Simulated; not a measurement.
**CH₇AlBN: one molecule under many settings**

Aim: run CH₇AlBN under a spread of inputs, and see what each costs and gives.

Computed with an electronic-structure code, Gaussian basis. Level: the settings change from run to run.

### Step 1. The geometry

An earlier PBE0-D4 in a triple-zeta def2 set relaxation fixed the geometry.

11 atoms, charge 0, spin multiplicity 1.

Atoms are counted from 1 here; the program's logs count them from 0.

Bond lengths: C1–N2 1.447 Å, C1–H5 1.094 Å, C1–H6 1.089 Å, C1–H7 1.094 Å, N2–B3 1.388 Å, N2–H8 1.010 Å, B3–Al4 2.134 Å, B3–H9 1.204 Å, Al4–H10 1.604 Å, Al4–H11 1.595 Å. Angles: N2–C1–H5 111.3°, N2–C1–H6 108.9°, N2–C1–H7 111.3°, H5–C1–H6 108.6°, H5–C1–H7 108.0°, H6–C1–H7 108.6°, C1–N2–B3 127.3°, C1–N2–H8 113.1°, B3–N2–H8 119.7°, N2–B3–Al4 118.1°, N2–B3–H9 115.7°, Al4–B3–H9 126.2°, B3–Al4–H10 118.6°, B3–Al4–H11 125.5°, H10–Al4–H11 116.0°.

### Step 2. wB97X-V/def2-mTZVPP

This run has atoms shaken by 0.15 Å.

Contents of in.yaml:

```yaml
crystal:
  periodic: [false, false, false]
  atoms:
    - {symbol: C, position_ang: [-0.513654, 1.831038, 0.486762]}
    - {symbol: N, position_ang: [-0.622294, 0.190712, -0.037791]}
    - {symbol: B, position_ang: [0.857016, -0.153614, -0.444822]}
    - {symbol: Al, position_ang: [0.946283, -2.322529, -0.236743]}
    - {symbol: H, position_ang: [-1.586374, 2.193962, -0.535266]}
    - {symbol: H, position_ang: [0.069496, 2.435056, 0.290962]}
    - {symbol: H, position_ang: [-1.116072, 1.862470, 1.218105]}
    - {symbol: H, position_ang: [-1.324669, -0.020328, 0.349685]}
    - {symbol: H, position_ang: [1.499329, 0.651378, -0.244143]}
    - {symbol: H, position_ang: [-0.191520, -3.019155, -0.037411]}
    - {symbol: H, position_ang: [2.292648, -3.095406, -0.661032]}
basis:
  gaussian: {orbitals: def2-mTZVPP}
hamiltonian: {xc: {name: wB97X-V}}
output: {forces: true}
```

Launch:

```console
$ dft run in.yaml --threads 2 --pin off --events-out ev --progress --plain --max-ram 4352MiB
```

The program printed (excerpt; [...] marks lines left out):

```text
Functional definition: wB97X-V
  name "wB97X-V"
  cite "Mardirossian & Head-Gordon, Phys. Chem. Chem. Phys. 16, 9904 (2014) doi:10.1039/C3CP54374A"
  cite "Becke, J. Chem. Phys. 107, 8554 (1997) doi:10.1063/1.475007"
  cite "Vydrov & Van Voorhis, J. Chem. Phys. 133, 244103 (2010) doi:10.1063/1.3521275"
[...]
      + integral(e_c_pw_opposite_spin*poly(b97_u_opposite, cos0, cos1)) + vv10(b, c)
1093 factors; integrals over basis functions are off by at most 1.1e-3 eV
270 factors; integrals over basis functions are off by at most 8.4e-6 eV
[...]
mean field -9905.04897721 eV, -364.0038360291 hartree, gradient 4.6e-5 eV, S^2 0.000000; 0 other end points of the search recorded, 0 dependent functions left out
[...]
reference -9905.04897471 eV, -364.0038359374 hartree; 19, 19 occupied and 100, 100 virtual orbitals, 1093 factors
Total energy: -9905.04897471 eV, -364.0038359374 hartree
Atom 0 at    -0.513654     1.831038     0.486762 Å, force   -13.472713   -13.151490    -7.174477 eV/Å
Atom 1 at    -0.622294     0.190712    -0.037791 Å, force    18.987104     9.020662    -6.323237 eV/Å
Atom 2 at     0.857016    -0.153614    -0.444822 Å, force    -7.385217    -5.163770     1.623218 eV/Å
Atom 3 at     0.946283    -2.322529    -0.236743 Å, force     4.891534     3.138390    -2.112675 eV/Å
Atom 4 at    -1.586374     2.193962    -0.535266 Å, force     3.065716    -0.293561     2.946451 eV/Å
Atom 5 at     0.069496     2.435056     0.290962 Å, force    11.680688     9.852824    -3.347909 eV/Å
Atom 6 at    -1.116072     1.862470     1.218105 Å, force    -3.701170     0.604814     6.318505 eV/Å
Atom 7 at    -1.324669    -0.020328     0.349685 Å, force   -12.714741    -5.138259     6.545323 eV/Å
Atom 8 at     1.499329     0.651378    -0.244143 Å, force     3.208578     3.959237     0.098915 eV/Å
Atom 9 at    -0.191520    -3.019155    -0.037411 Å, force    -4.423159    -2.700486     1.076102 eV/Å
Atom 10 at     2.292648    -3.095406    -0.661032 Å, force    -0.136621    -0.128360     0.349783 eV/Å
Dipole moment:    -0.223385     0.266057     0.341856 e Å
```

It took 10 s on 2 threads of Arm Neoverse V1, shared host; peak memory 0.3 GiB.

Largest force 21.951 eV/Å, dipole 2.34 D.

### Step 3. LC-wPBE/6-31++G**

Options: coordinates scaled by 1.05, the search for lower states set to light.

Contents of in.yaml:

```yaml
crystal:
  periodic: [false, false, false]
  atoms:
    - {symbol: C, position_ang: [-0.865357, 1.820927, 0.308181]}
    - {symbol: N, position_ang: [-0.498630, 0.356239, 0.134479]}
    - {symbol: B, position_ang: [0.813258, -0.193045, -0.185142]}
    - {symbol: Al, position_ang: [1.008627, -2.418064, -0.369342]}
    - {symbol: H, position_ang: [-1.667818, 2.143012, -0.448464]}
    - {symbol: H, position_ang: [0.069591, 2.458654, 0.142799]}
    - {symbol: H, position_ang: [-1.268673, 2.028062, 1.363971]}
    - {symbol: H, position_ang: [-1.322334, -0.297317, 0.271667]}
    - {symbol: H, position_ang: [1.740672, 0.653425, -0.332818]}
    - {symbol: H, position_ang: [-0.360929, -3.369065, -0.130871]}
    - {symbol: H, position_ang: [2.420368, -3.242676, -0.732726]}
basis:
  gaussian: {orbitals: "6-31++G**"}
hamiltonian: {xc: {name: LC-wPBE}}
scf: {lower_state_search: light}
```

Launched as before.

The program printed (excerpt; [...] marks lines left out):

```text
Functional definition: LC-wPBE
  name "LC-wPBE"
  cite "Vydrov & Scuseria, J. Chem. Phys. 125, 234109 (2006) doi:10.1063/1.2409292"
  cite "Heyd & Scuseria, J. Chem. Phys. 120, 7274 (2004) doi:10.1063/1.1668634"
  cite "Ernzerhof & Perdew, J. Chem. Phys. 109, 3313 (1998) doi:10.1063/1.476928"
  cite "Perdew, Burke & Ernzerhof, Phys. Rev. Lett. 77, 3865 (1996) doi:10.1103/PhysRevLett.77.3865"
  parent pbe
[...]
1234 factors; their error is unknown
467 factors; integrals over basis functions are off by at most 2.5e-5 eV
[...]
mean field -9909.13011291 eV, -364.1538149997 hartree, gradient 1.6e-5 eV, S^2 0.000000; 0 other end points of the search recorded, 0 dependent functions left out
reference -9909.13011292 eV, -364.1538150003 hartree; 19, 19 occupied and 103, 103 virtual orbitals, 1234 factors
Total energy: -9909.13011292 eV, -364.1538150003 hartree
```

Wall time 2.3 s (2 threads of Arm Neoverse V1, shared host).

### Step 4. revPBE/6-31++G**

Set apart from the defaults: D4 dispersion.

Contents of in.yaml:

```yaml
crystal:
  periodic: [false, false, false]
  atoms:
    - {symbol: C, position_ang: [-0.824149, 1.734216, 0.293506]}
    - {symbol: N, position_ang: [-0.474886, 0.339275, 0.128076]}
    - {symbol: B, position_ang: [0.774531, -0.183853, -0.176326]}
    - {symbol: Al, position_ang: [0.960597, -2.302918, -0.351754]}
    - {symbol: H, position_ang: [-1.588398, 2.040964, -0.427108]}
    - {symbol: H, position_ang: [0.066277, 2.341575, 0.135999]}
    - {symbol: H, position_ang: [-1.208260, 1.931487, 1.299020]}
    - {symbol: H, position_ang: [-1.259365, -0.283159, 0.258731]}
    - {symbol: H, position_ang: [1.657783, 0.622310, -0.316970]}
    - {symbol: H, position_ang: [-0.343742, -3.208634, -0.124639]}
    - {symbol: H, position_ang: [2.305113, -3.088263, -0.697835]}
basis:
  gaussian: {orbitals: "6-31++G**"}
hamiltonian: {xc: {name: revPBE}, dispersion: d4}
output: {forces: true}
```

The command is unchanged.

The program printed (excerpt; [...] marks lines left out):

```text
Functional definition: revPBE
  name "revPBE"
  cite "Zhang & Yang, Phys. Rev. Lett. 80, 890 (1998) doi:10.1103/PhysRevLett.80.890"
  cite "Perdew, Burke & Ernzerhof, Phys. Rev. Lett. 77, 3865 (1996) doi:10.1103/PhysRevLett.77.3865"
[...]
1234 factors; their error is unknown
[...]
mean field -9911.62224993 eV, -364.2453993462 hartree, gradient 2.9e-5 eV, S^2 0.000000; 0 other end points of the search recorded, 0 dependent functions left out
[...]
reference -9911.62235528 eV, -364.2454032176 hartree; 19, 19 occupied and 103, 103 virtual orbitals, 1234 factors
Total energy: -9912.18458328 eV, -364.2660647155 hartree
Atom 0 at    -0.824149     1.734216     0.293506 Å, force    -0.087638     0.277899     0.036022 eV/Å
Atom 1 at    -0.474886     0.339275     0.128076 Å, force    -0.144761     0.018121     0.033076 eV/Å
Atom 2 at     0.774531    -0.183853    -0.176326 Å, force     0.596081    -0.358074    -0.152136 eV/Å
Atom 3 at     0.960597    -2.302918    -0.351754 Å, force     0.012900     0.095763     0.000102 eV/Å
Atom 4 at    -1.588398     2.040964    -0.427108 Å, force    -0.259877     0.112790    -0.236800 eV/Å
Atom 5 at     0.066277     2.341575     0.135999 Å, force     0.275477     0.210588    -0.047122 eV/Å
Atom 6 at    -1.208260     1.931487     1.299020 Å, force    -0.134259     0.076004     0.335108 eV/Å
Atom 7 at    -1.259365    -0.283159     0.258731 Å, force    -0.424243    -0.325377     0.072311 eV/Å
Atom 8 at     1.657783     0.622310    -0.316970 Å, force     0.160668     0.142448    -0.025322 eV/Å
Atom 9 at    -0.343742    -3.208634    -0.124639 Å, force    -0.180267    -0.132150     0.031948 eV/Å
Atom 10 at     2.305113    -3.088263    -0.697835 Å, force     0.185919    -0.118013    -0.047186 eV/Å
Dipole moment:    -0.407741     0.447773     0.117970 e Å
```

It took 2.5 s on 2 threads of Arm Neoverse V1, shared host.

Largest force 0.712 eV/Å, dipole 2.96 D.

### Step 5. RPBE/STO-3G

in.yaml, as its differences from that of step 4:

```diff
@@ -15,4 +15,4 @@
 basis:
-  gaussian: {orbitals: "6-31++G**"}
-hamiltonian: {xc: {name: revPBE}, dispersion: d4}
+  gaussian: {orbitals: STO-3G}
+hamiltonian: {xc: {name: RPBE}}
 output: {forces: true}
```

Same command.

The program printed (excerpt; [...] marks lines left out):

```text
Functional definition: RPBE
  name "RPBE"
  cite "Hammer, Hansen & Nørskov, Phys. Rev. B 59, 7413 (1999) doi:10.1103/PhysRevB.59.7413"
  cite "Perdew, Burke & Ernzerhof, Phys. Rev. Lett. 77, 3865 (1996) doi:10.1103/PhysRevLett.77.3865"
[...]
395 factors; integrals over basis functions are off by at most 1.0e-4 eV
[...]
mean field -9793.52087996 eV, -359.9052540518 hartree, gradient 4.7e-5 eV, S^2 0.000000; 0 other end points of the search recorded, 0 dependent functions left out
[...]
reference -9793.52090477 eV, -359.9052549635 hartree; 19, 19 occupied and 12, 12 virtual orbitals, 395 factors
Total energy: -9793.52090477 eV, -359.9052549635 hartree
Atom 0 at    -0.824149     1.734216     0.293506 Å, force    -0.456317     1.230808     0.177327 eV/Å
Atom 1 at    -0.474886     0.339275     0.128076 Å, force     1.981481    -0.554640    -0.466303 eV/Å
Atom 2 at     0.774531    -0.183853    -0.176326 Å, force     1.207357    -1.377817    -0.350200 eV/Å
Atom 3 at     0.960597    -2.302918    -0.351754 Å, force    -0.108969    -0.169370     0.006463 eV/Å
Atom 4 at    -1.588398     2.040964    -0.427108 Å, force    -0.623668     0.308961    -0.536735 eV/Å
Atom 5 at     0.066277     2.341575     0.135999 Å, force     0.648023     0.475461    -0.112208 eV/Å
Atom 6 at    -1.208260     1.931487     1.299020 Å, force    -0.333983     0.225300     0.781094 eV/Å
Atom 7 at    -1.259365    -0.283159     0.258731 Å, force    -1.955939    -1.247867     0.346266 eV/Å
Atom 8 at     1.657783     0.622310    -0.316970 Å, force    -0.386785    -0.340636     0.063162 eV/Å
Atom 9 at    -0.343742    -3.208634    -0.124639 Å, force     1.125890     0.769572    -0.195336 eV/Å
Atom 10 at     2.305113    -3.088263    -0.697835 Å, force    -1.097089     0.680227     0.286472 eV/Å
Dipole moment:    -0.381623     0.253540     0.099930 e Å
```

Run time: 0.8 s. Hardware: 2 threads of Arm Neoverse V1, shared host.

Largest force 2.346 eV/Å, dipole 2.25 D.

### Step 6. B2GP-PLYP/def2-SVP

Options: the search for lower states set to light.

in.yaml, as its differences from that of step 5:

```diff
@@ -15,4 +15,5 @@
 basis:
-  gaussian: {orbitals: STO-3G}
-hamiltonian: {xc: {name: RPBE}}
+  gaussian: {orbitals: def2-SVP}
+hamiltonian: {xc: {name: B2GP-PLYP}}
+scf: {lower_state_search: light}
 output: {forces: true}
```

Same command.

The program printed (excerpt; [...] marks lines left out):

```text
Functional definition: B2GP-PLYP
  name "B2GP-PLYP"
  cite "Karton, Tarnopolsky, Lamère, Schatz & Martin, J. Phys. Chem. A 112, 12868 (2008) doi:10.1021/jp801805p"
  cite "Becke, Phys. Rev. A 38, 3098 (1988) doi:10.1103/PhysRevA.38.3098"
  cite "Lee, Yang & Parr, Phys. Rev. B 37, 785 (1988) doi:10.1103/PhysRevB.37.785"
[...]
953 factors; integrals over basis functions are off by at most 1.3e-3 eV
[...]
mean field -9895.20376306 eV, -363.6420310826 hartree, gradient 3.5e-6 eV, S^2 0.000000; 0 other end points of the search recorded, 0 dependent functions left out
8 core orbitals not correlated: weight in the atoms' cores, before any rotation towards them, 1.000 or more for the frozen orbitals, at most 0.000 for the correlated occupied ones
reference -9895.20389840 eV, -363.6420360559 hartree; 11, 11 occupied and 76, 76 virtual orbitals, 953 factors
[...]
Atom 1 at    -0.474886     0.339275     0.128076 Å, force    -0.052660     0.142704     0.021084 eV/Å
Atom 2 at     0.774531    -0.183853    -0.176326 Å, force     0.120173    -0.233898    -0.040991 eV/Å
Atom 3 at     0.960597    -2.302918    -0.351754 Å, force     0.034838    -0.109319    -0.018613 eV/Å
Atom 4 at    -1.588398     2.040964    -0.427108 Å, force    -0.129018     0.070172    -0.113317 eV/Å
Atom 5 at     0.066277     2.341575     0.135999 Å, force     0.134836     0.124039    -0.021659 eV/Å
Atom 6 at    -1.208260     1.931487     1.299020 Å, force    -0.068414     0.052333     0.163911 eV/Å
Atom 7 at    -1.259365    -0.283159     0.258731 Å, force    -0.162645    -0.131607     0.027941 eV/Å
Atom 8 at     1.657783     0.622310    -0.316970 Å, force     0.116915     0.087467    -0.019255 eV/Å
Atom 9 at    -0.343742    -3.208634    -0.124639 Å, force     0.091548     0.046630    -0.015868 eV/Å
Atom 10 at     2.305113    -3.088263    -0.697835 Å, force    -0.091419     0.033016     0.023631 eV/Å
Dipole moment:    -0.414636     0.421395     0.117868 e Å
```

Run time: 5.5 s. Hardware: 2 threads of Arm Neoverse V1, shared host.

Largest force 0.266 eV/Å, dipole 2.90 D.

### Step 7. r2SCAN0/6-31G*

This run has atoms shaken by 0.03 Å.

Contents of in.yaml:

```yaml
crystal:
  periodic: [false, false, false]
  atoms:
    - {symbol: C, position_ang: [-0.841671, 1.754779, 0.274646]}
    - {symbol: N, position_ang: [-0.461979, 0.319044, 0.130381]}
    - {symbol: B, position_ang: [0.785017, -0.161058, -0.147732]}
    - {symbol: Al, position_ang: [0.948875, -2.270815, -0.341472]}
    - {symbol: H, position_ang: [-1.670742, 1.994989, -0.408492]}
    - {symbol: H, position_ang: [0.105977, 2.391748, 0.157319]}
    - {symbol: H, position_ang: [-1.250586, 1.929660, 1.328000]}
    - {symbol: H, position_ang: [-1.203794, -0.303130, 0.262593]}
    - {symbol: H, position_ang: [1.630317, 0.587175, -0.370254]}
    - {symbol: H, position_ang: [-0.342319, -3.222884, -0.092652]}
    - {symbol: H, position_ang: [2.323798, -3.068723, -0.712121]}
basis:
  gaussian: {orbitals: "6-31G*"}
hamiltonian: {xc: {name: r2SCAN0}}
output: {forces: true}
```

Launched as before.

The program printed (excerpt; [...] marks lines left out):

```text
Functional definition: r2SCAN0
  name "r2SCAN0"
  cite "Bursch, Neugebauer, Ehlert & Grimme, J. Chem. Phys. 156, 134105 (2022) doi:10.1063/5.0086040"
  cite "Furness, Kaplan, Ning, Perdew & Sun, J. Phys. Chem. Lett. 11, 8208 (2020) doi:10.1021/acs.jpclett.0c02405"
  cite "Furness, Kaplan, Ning, Perdew & Sun, J. Phys. Chem. Lett. 11, 9248 (2020) doi:10.1021/acs.jpclett.0c03077"
  parent r2scan
[...]
812 factors; integrals over basis functions are off by at most 1.0e-3 eV
[...]
mean field -9910.07627513 eV, -364.1885858201 hartree, gradient 6.5e-6 eV, S^2 0.000000; 0 other end points of the search recorded, 0 dependent functions left out
[...]
reference -9910.07628643 eV, -364.1885862353 hartree; 19, 19 occupied and 59, 59 virtual orbitals, 812 factors
Total energy: -9910.07628643 eV, -364.1885862353 hartree
Atom 0 at    -0.841671     1.754779     0.274646 Å, force     0.582971    -0.341452     1.414716 eV/Å
Atom 1 at    -0.461979     0.319044     0.130381 Å, force     0.219626     2.696188     0.091751 eV/Å
Atom 2 at     0.785017    -0.161058    -0.147732 Å, force    -0.039563    -1.393041    -0.313942 eV/Å
Atom 3 at     0.948875    -2.270815    -0.341472 Å, force     0.348096    -0.540265     0.019910 eV/Å
Atom 4 at    -1.670742     1.994989    -0.408492 Å, force     0.599104     0.208130    -0.048013 eV/Å
Atom 5 at     0.105977     2.391748     0.157319 Å, force    -1.712415    -0.951400    -0.128314 eV/Å
Atom 6 at    -1.250586     1.929660     1.328000 Å, force     0.622750    -0.175770    -1.296008 eV/Å
Atom 7 at    -1.203794    -0.303130     0.262593 Å, force    -1.331145    -0.856082     0.303373 eV/Å
Atom 8 at     1.630317     0.587175    -0.370254 Å, force     0.936942     0.985414    -0.062199 eV/Å
Atom 9 at    -0.342319    -3.222884    -0.092652 Å, force     0.151749     0.174270    -0.053909 eV/Å
Atom 10 at     2.323798    -3.068723    -0.712121 Å, force    -0.378116     0.194007     0.072636 eV/Å
Dipole moment:    -0.432415     0.487474     0.120839 e Å
```

Run time: 3.3 s. Hardware: 2 threads of Arm Neoverse V1, shared host.

Largest force 2.707 eV/Å, dipole 3.18 D.

### Step 8. revPBE/cc-pVTZ-DK

Set apart from the defaults: finite nuclei.

Contents of in.yaml:

```yaml
crystal:
  periodic: [false, false, false]
  atoms:
    - {symbol: C, position_ang: [-0.824149, 1.734216, 0.293506]}
    - {symbol: N, position_ang: [-0.474886, 0.339275, 0.128076]}
    - {symbol: B, position_ang: [0.774531, -0.183853, -0.176326]}
    - {symbol: Al, position_ang: [0.960597, -2.302918, -0.351754]}
    - {symbol: H, position_ang: [-1.588398, 2.040964, -0.427108]}
    - {symbol: H, position_ang: [0.066277, 2.341575, 0.135999]}
    - {symbol: H, position_ang: [-1.208260, 1.931487, 1.299020]}
    - {symbol: H, position_ang: [-1.259365, -0.283159, 0.258731]}
    - {symbol: H, position_ang: [1.657783, 0.622310, -0.316970]}
    - {symbol: H, position_ang: [-0.343742, -3.208634, -0.124639]}
    - {symbol: H, position_ang: [2.305113, -3.088263, -0.697835]}
basis:
  gaussian: {orbitals: cc-pVTZ-DK, nuclear_model: gaussian}
hamiltonian: {xc: {name: revPBE}}
output: {forces: true}
```

The command is unchanged.

The program printed (excerpt; [...] marks lines left out):

```text
Functional definition: revPBE
  name "revPBE"
  cite "Zhang & Yang, Phys. Rev. Lett. 80, 890 (1998) doi:10.1103/PhysRevLett.80.890"
  cite "Perdew, Burke & Ernzerhof, Phys. Rev. Lett. 77, 3865 (1996) doi:10.1103/PhysRevLett.77.3865"
[...]
1246 factors; their error is unknown
[...]
mean field -9926.54512420 eV, -364.7938048603 hartree, gradient 5.6e-5 eV, S^2 0.000000; 0 other end points of the search recorded, 0 dependent functions left out
[...]
reference -9926.54518710 eV, -364.7938071721 hartree; 19, 19 occupied and 203, 203 virtual orbitals, 1246 factors
Total energy: -9926.54518710 eV, -364.7938071721 hartree
Relativity: scalar
Atom 0 at    -0.824149     1.734216     0.293506 Å, force    -0.095375     0.323644     0.040603 eV/Å
Atom 1 at    -0.474886     0.339275     0.128076 Å, force    -0.083335    -0.063159     0.014716 eV/Å
Atom 2 at     0.774531    -0.183853    -0.176326 Å, force     0.455990    -0.233407    -0.113882 eV/Å
Atom 3 at     0.960597    -2.302918    -0.351754 Å, force     0.026744     0.042286    -0.006434 eV/Å
Atom 4 at    -1.588398     2.040964    -0.427108 Å, force    -0.194489     0.090362    -0.157131 eV/Å
Atom 5 at     0.066277     2.341575     0.135999 Å, force     0.181090     0.149397    -0.030203 eV/Å
Atom 6 at    -1.208260     1.931487     1.299020 Å, force    -0.108866     0.065228     0.233310 eV/Å
Atom 7 at    -1.259365    -0.283159     0.258731 Å, force    -0.304876    -0.224976     0.052740 eV/Å
Atom 8 at     1.657783     0.622310    -0.316970 Å, force     0.115850     0.088548    -0.019010 eV/Å
Atom 9 at    -0.343742    -3.208634    -0.124639 Å, force    -0.152964    -0.128270     0.026261 eV/Å
Atom 10 at     2.305113    -3.088263    -0.697835 Å, force     0.160231    -0.109653    -0.040969 eV/Å
Dipole moment:    -0.407592     0.441461     0.117517 e Å
```

Wall time 4 s (2 threads of Arm Neoverse V1, shared host); peak memory 0.25 GiB.

Largest force 0.525 eV/Å, dipole 2.94 D.

[end of part 1 of 2]
